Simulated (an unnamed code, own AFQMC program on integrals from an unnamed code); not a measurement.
**Fe+ (quartet): AFQMC on the coupled-cluster ladder, def2-TZVPP**

Aim: compute Fe+ (quartet) with auxiliary-field quantum Monte Carlo on the same integrals as coupled cluster, and set the energies side by side.

Computed with the unnamed code, Gaussian basis, and an in-house AFQMC program on its integrals; all values are calculated. Level: def2-TZVPP, frozen cores.

Plan: PBE (unrestricted); r2SCAN (unrestricted); PBE0 (unrestricted); B3LYP (unrestricted); wB97M-V (unrestricted); CCSD(T) on UHF; B2PLYP (unrestricted); CCSDT(Q) on UHF; Phaseless AFQMC, CISD trial on UHF; Phaseless AFQMC, single-determinant trial on UHF; Free-projection AFQMC, CISD trial on UHF.

9 further runs of the same task are left out: 1 that didn't finish, 8 set aside as unsound or not needed.

## Step 1: The atom

A free atom, in its lowest state of this spin that the program finds.

1 atom, charge 1, spin multiplicity 4.

## Step 2: PBE (unrestricted)

in.yaml reads:

```yaml
crystal:
  periodic: [false, false, false]
  atoms:
    - {symbol: Fe, position_ang: [0.000000, 0.000000, 0.000000]}
basis:
  gaussian: {orbitals: def2-TZVPP}
total_charge: 1
magnetization: {spin_polarized: true, initial_magnetization: 3}
hamiltonian: {xc: {name: PBE}}
output: {orbitals: {seedname: orbitals}}
```

On the command line:

```
$ dft run in.yaml --threads 1 --pin off --events-out ev --progress --plain --max-ram 8192MiB --backend cpu
```

Standard output:

```text
Functional definition: PBE
  name "PBE"
  cite "Perdew, Burke & Ernzerhof, Phys. Rev. Lett. 77, 3865 (1996) doi:10.1103/PhysRevLett.77.3865"
  parent pbe
  parameter kappa = 0.804
  parameter beta = 0.06672455060314922
  exchange = pbe_x(kappa = kappa, mu = beta*pi^2/3)
  correlation = pbe_c(beta = beta)
471 factors; their error is unknown
mean field evaluation 1: about -34342.7261 eV, gradient 1.2e2 eV
mean field evaluation 2: about -34041.6198 eV, gradient 2.7e2 eV
mean field evaluation 4: about -34369.6203 eV, gradient 2.5e1 eV
mean field evaluation 8: about -34371.5378 eV, gradient 1.9e0 eV
mean field evaluation 16: about -34371.5415 eV, gradient 5.1e-2 eV
mean field evaluation 32: about -34368.2383 eV, gradient 3.0e1 eV
mean field evaluation 64: about -34371.5403 eV, gradient 3.7e-4 eV
mean field evaluation 96: about -34371.5404 eV, gradient 2.5e-1 eV
mean field evaluation 128: about -34371.1169 eV, gradient 1.1e1 eV
mean field evaluation 160: about -34370.8306 eV, gradient 7.8e0 eV
mean field evaluation 192: about -34371.5415 eV, gradient 1.2e-6 eV
mean field evaluation 224: about -34371.5403 eV, gradient 1.6e-4 eV
mean field -34371.54149242 eV, -1263.1308519789 hartree, gradient 1.5e-6 eV, S^2 3.843939; 13 other end points of the search recorded, 0 dependent functions left out
reference -34371.54152474 eV, -1263.1308531665 hartree; 14, 11 occupied and 50, 53 virtual orbitals, 471 factors
Total energy: -34371.54152474 eV, -1263.1308531665 hartree
```

It took 12 s on 1 thread of AMD EPYC 7R13 (Zen 3), shared host; peak memory 1.7 GiB.

From the report: ⟨S²⟩ of the determinant 3.844 (pure quartet: 3.75).

## Step 3: r2SCAN (unrestricted)

Edit in.yaml of step 2 so:

```diff
@@ -8,3 +8,2 @@
 magnetization: {spin_polarized: true, initial_magnetization: 3}
-hamiltonian: {xc: {name: PBE}}
-output: {orbitals: {seedname: orbitals}}
+hamiltonian: {xc: {name: r2SCAN}}
```

The command is unchanged.

Standard output, shortened:

```text
Functional definition: r2SCAN
  name "r2SCAN"
  cite "Furness, Kaplan, Ning, Perdew & Sun, J. Phys. Chem. Lett. 11, 8208 (2020) doi:10.1021/acs.jpclett.0c02405"
  cite "Furness, Kaplan, Ning, Perdew & Sun, J. Phys. Chem. Lett. 11, 9248 (2020) doi:10.1021/acs.jpclett.0c03077"
  parent r2scan
[...]
471 factors; their error is unknown
[...]
mean field -34377.48930533 eV, -1263.3494300718 hartree, gradient 1.7e-6 eV, S^2 3.895190; 13 other end points of the search recorded, 0 dependent functions left out
reference -34377.48931829 eV, -1263.3494305480 hartree; 14, 11 occupied and 50, 53 virtual orbitals, 471 factors
Total energy: -34377.48931829 eV, -1263.3494305480 hartree
```

It took 17 s on 1 thread of AMD EPYC 7R13 (Zen 3), shared host; peak memory 1.7 GiB.

From the report: ⟨S²⟩ of the determinant 3.895 (pure quartet: 3.75).

## Step 4: PBE0 (unrestricted)

Edit in.yaml of step 3 so:

```diff
@@ -8,2 +8,3 @@
 magnetization: {spin_polarized: true, initial_magnetization: 3}
-hamiltonian: {xc: {name: r2SCAN}}
+hamiltonian: {xc: {name: PBE0}}
+output: {orbitals: {seedname: orbitals}}
```

The command is unchanged.

Standard output:

```text
Functional definition: PBE0
  name "PBE0"
  cite "Adamo & Barone, J. Chem. Phys. 110, 6158 (1999) doi:10.1063/1.478522"
  cite "Perdew, Burke & Ernzerhof, Phys. Rev. Lett. 77, 3865 (1996) doi:10.1103/PhysRevLett.77.3865"
  parent pbe
  parameter a = 0.25
  parameter kappa = 0.804
  parameter beta = 0.06672455060314922
  exchange = (1 - a)*pbe_x(kappa = kappa, mu = beta*pi^2/3) + a*exact_x
  correlation = pbe_c(beta = beta)
540 factors; their error is unknown
mean field evaluation 1: about -34348.5742 eV, gradient 1.1e2 eV
mean field evaluation 2: about -34075.8132 eV, gradient 2.5e2 eV
mean field evaluation 4: about -34370.6466 eV, gradient 2.0e1 eV
mean field evaluation 8: about -34371.9489 eV, gradient 1.3e0 eV
mean field evaluation 16: about -34372.1330 eV, gradient 6.9e-2 eV
mean field evaluation 32: about -34372.0240 eV, gradient 1.7e0 eV
mean field -34372.26936893 eV, -1263.1576009471 hartree, gradient 4.0e-6 eV, S^2 3.753688; 5 other end points of the search recorded, 0 dependent functions left out
reference -34372.26939020 eV, -1263.1576017290 hartree; 14, 11 occupied and 50, 53 virtual orbitals, 540 factors
Total energy: -34372.26939020 eV, -1263.1576017290 hartree
```

Wall time 3.1 s (1 thread of AMD EPYC 7R13 (Zen 3), shared host); peak memory 1.7 GiB.

From the report: ⟨S²⟩ of the determinant 3.754 (pure quartet: 3.75).

## Step 5: B3LYP (unrestricted)

Edit in.yaml of step 4 so:

```diff
@@ -8,3 +8,2 @@
 magnetization: {spin_polarized: true, initial_magnetization: 3}
-hamiltonian: {xc: {name: PBE0}}
-output: {orbitals: {seedname: orbitals}}
+hamiltonian: {xc: {name: B3LYP}}
```

Same command.

Standard output, shortened:

```text
Functional definition: B3LYP
  name "B3LYP"
  cite "Stephens, Devlin, Chabalowski & Frisch, J. Phys. Chem. 98, 11623 (1994) doi:10.1021/j100096a001"
  cite "Becke, Phys. Rev. A 38, 3098 (1988) doi:10.1103/PhysRevA.38.3098"
  cite "Lee, Yang & Parr, Phys. Rev. B 37, 785 (1988) doi:10.1103/PhysRevB.37.785"
  cite "Vosko, Wilk & Nusair, Can. J. Phys. 58, 1200 (1980) doi:10.1139/p80-159"
[...]
530 factors; their error is unknown
[...]
mean field -34379.20392352 eV, -1263.4124411281 hartree, gradient 9.8e-6 eV, S^2 3.754325; 6 other end points of the search recorded, 0 dependent functions left out
reference -34379.20408278 eV, -1263.4124469806 hartree; 14, 11 occupied and 50, 53 virtual orbitals, 530 factors
Total energy: -34379.20408278 eV, -1263.4124469806 hartree
```

It took 3.9 s on 1 thread of AMD EPYC 7R13 (Zen 3), shared host; peak memory 1.7 GiB.

From the report: ⟨S²⟩ of the determinant 3.754 (pure quartet: 3.75).

## Step 6: wB97M-V (unrestricted)

Edit in.yaml of step 5 so:

```diff
@@ -8,2 +8,3 @@
 magnetization: {spin_polarized: true, initial_magnetization: 3}
-hamiltonian: {xc: {name: B3LYP}}
+hamiltonian: {xc: {name: wB97M-V}}
+output: {orbitals: {seedname: orbitals}}
```

Same command.

Standard output, shortened:

```text
Functional definition: wB97M-V
  name "wB97M-V"
  cite "Mardirossian & Head-Gordon, J. Chem. Phys. 144, 214110 (2016) doi:10.1063/1.4952647"
  cite "Becke, J. Chem. Phys. 107, 8554 (1997) doi:10.1063/1.475007"
  cite "Vydrov & Van Voorhis, J. Chem. Phys. 133, 244103 (2010) doi:10.1063/1.3521275"
  # Of w^i u^j: cxij and so on, Table III.
[...]
  gx(w, u) = 1 - cx + cx01*u + cx10*w
  gss(w, u) = css00 + css04*u^4 + css10*w + css20*w^2 + css43*w^4*u^3
  gos(w, u) = cos00 + cos10*w + (cos20 + cos21*u)*w^2 + (cos60 + cos61*u)*w^6
[...]
      + integral(e_c_pw_mod_opposite_spin*gos(b97_w_opposite, b97_u_opposite)) + vv10(b, c)
515 factors; their error is unknown
63 factors; integrals over basis functions are off by at most 1.1e-4 eV
[...]
mean field -34376.51715618 eV, -1263.3137042493 hartree, gradient 1.8e-5 eV, S^2 3.755600; 6 other end points of the search recorded, 0 dependent functions left out
reference -34376.51718785 eV, -1263.3137054132 hartree; 14, 11 occupied and 50, 53 virtual orbitals, 515 factors
Total energy: -34376.51718785 eV, -1263.3137054132 hartree
```

Wall time 12 s (1 thread of AMD EPYC 7R13 (Zen 3), shared host); peak memory 1.7 GiB.

From the report: ⟨S²⟩ of the determinant 3.756 (pure quartet: 3.75).

## Step 7: CCSD(T) on UHF

Edit in.yaml of step 6 so:

```diff
@@ -8,3 +8,2 @@
 magnetization: {spin_polarized: true, initial_magnetization: 3}
-hamiltonian: {xc: {name: wB97M-V}}
-output: {orbitals: {seedname: orbitals}}
+correlation: {method: ccsd_t, electrons: outside_noble_gas, hamiltonian_folder: ham}
```

On the command line:

```
$ dft run in.yaml --threads 1 --pin off --events-out ev --progress --plain --max-ram 24576MiB --backend cuda --devices 0, --max-vram 18GiB
```

Standard output, shortened:

```text
Functional definition: HF
  name "HF"
  cite "Fock, Z. Phys. 61, 126 (1930) doi:10.1007/BF01340294"
  parent pbe
[...]
451 factors; integrals over basis functions are off by at most 1.7e-4 eV
[...]
mean field -34345.26816068 eV, -1262.1653248462 hartree, gradient 3.0e-9 eV, S^2 4.757134; 34 other end points of the search recorded, 0 dependent functions left out
determinant -34345.26816068 eV, -1262.1653248462 hartree, with singles and doubles -34349.33684090 eV, -1262.3148460864 hartree
determinant -34345.26803822 eV, -1262.1653203458 hartree, with singles and doubles -34349.33670229 eV, -1262.3148409925 hartree
determinant -34345.26791344 eV, -1262.1653157603 hartree, with singles and doubles -34349.33670945 eV, -1262.3148412558 hartree
determinant -34344.48762158 eV, -1262.1366405631 hartree, with singles and doubles -34349.77382279 eV, -1262.3309048745 hartree
[...]
determinant -34345.26803822 eV, -1262.1653203458 hartree, with singles and doubles -34349.36597475 eV, -1262.3159167357 hartree
determinant -34345.26791344 eV, -1262.1653157603 hartree, with singles and doubles -34349.36599119 eV, -1262.3159173398 hartree
determinant -34344.48762158 eV, -1262.1366405631 hartree, with singles and doubles -34349.72255712 eV, -1262.3290208961 hartree
determinant -34344.10733781 eV, -1262.1226653926 hartree, with singles and doubles -34349.47657995 eV, -1262.3199814019 hartree
9 core orbitals not correlated: weight in the atoms' cores, before any rotation towards them, 0.999 or more for the frozen orbitals, at most 0.000 for the correlated occupied ones
reference -34344.48762158 eV, -1262.1366405631 hartree; 5, 2 occupied and 50, 53 virtual orbitals, 451 factors
second order -5.40886208 eV of doubles, -0.00000000 eV of singles
cycle   1  -5.23493595 eV  change   -4.1e-7 eV  update   7.4e-6
perturbative correction -0.15532969 eV, -0.0057082607 hartree
Total energy: -34349.87788722 eV, -1262.3347291717 hartree
```

Wall time 51 s (1 × NVIDIA H100 80GB HBM3 with 1 thread of AMD EPYC 7R13 (Zen 3), shared host); peak host memory 1.7 GiB.

From the report: ⟨S²⟩ of the determinant 3.758 (pure quartet: 3.75); correlation -5.3903 eV; T1 0.012; largest double amplitude 0.03.

This run also writes the integrals to the folder ham.

## Step 8: B2PLYP (unrestricted)

Edit in.yaml of step 7 so:

```diff
@@ -8,2 +8,3 @@
 magnetization: {spin_polarized: true, initial_magnetization: 3}
-correlation: {method: ccsd_t, electrons: outside_noble_gas, hamiltonian_folder: ham}
+hamiltonian: {xc: {name: B2PLYP}}
+correlation: {electrons: outside_noble_gas}
```

On the command line:

```
$ dft run in.yaml --threads 1 --pin off --events-out ev --progress --plain --max-ram 8192MiB --backend cpu
```

Standard output, shortened:

```text
Functional definition: B2PLYP
  name "B2PLYP"
  cite "Grimme, J. Chem. Phys. 124, 034108 (2006) doi:10.1063/1.2148954"
  cite "Becke, Phys. Rev. A 38, 3098 (1988) doi:10.1103/PhysRevA.38.3098"
  cite "Lee, Yang & Parr, Phys. Rev. B 37, 785 (1988) doi:10.1103/PhysRevB.37.785"
[...]
451 factors; integrals over basis functions are off by at most 1.7e-4 eV
[...]
mean field -34369.13927960 eV, -1263.0425722860 hartree, gradient 1.7e-6 eV, S^2 3.755816; 6 other end points of the search recorded, 0 dependent functions left out
9 core orbitals not correlated: weight in the atoms' cores, before any rotation towards them, 1.000 or more for the frozen orbitals, at most 0.000 for the correlated occupied ones
reference -34369.13938127 eV, -1263.0425760222 hartree; 5, 2 occupied and 50, 53 virtual orbitals, 451 factors
second order -6.47868445 eV of doubles, -0.00000000 eV of singles
Total energy: -34370.88862607 eV, -1263.1068595830 hartree
```

Run time: 4.4 s. Hardware: 1 thread of AMD EPYC 7R13 (Zen 3), shared host; peak memory 1.7 GiB.

From the report: ⟨S²⟩ of the determinant 3.756 (pure quartet: 3.75).

(Continued in part 2 of 2.)
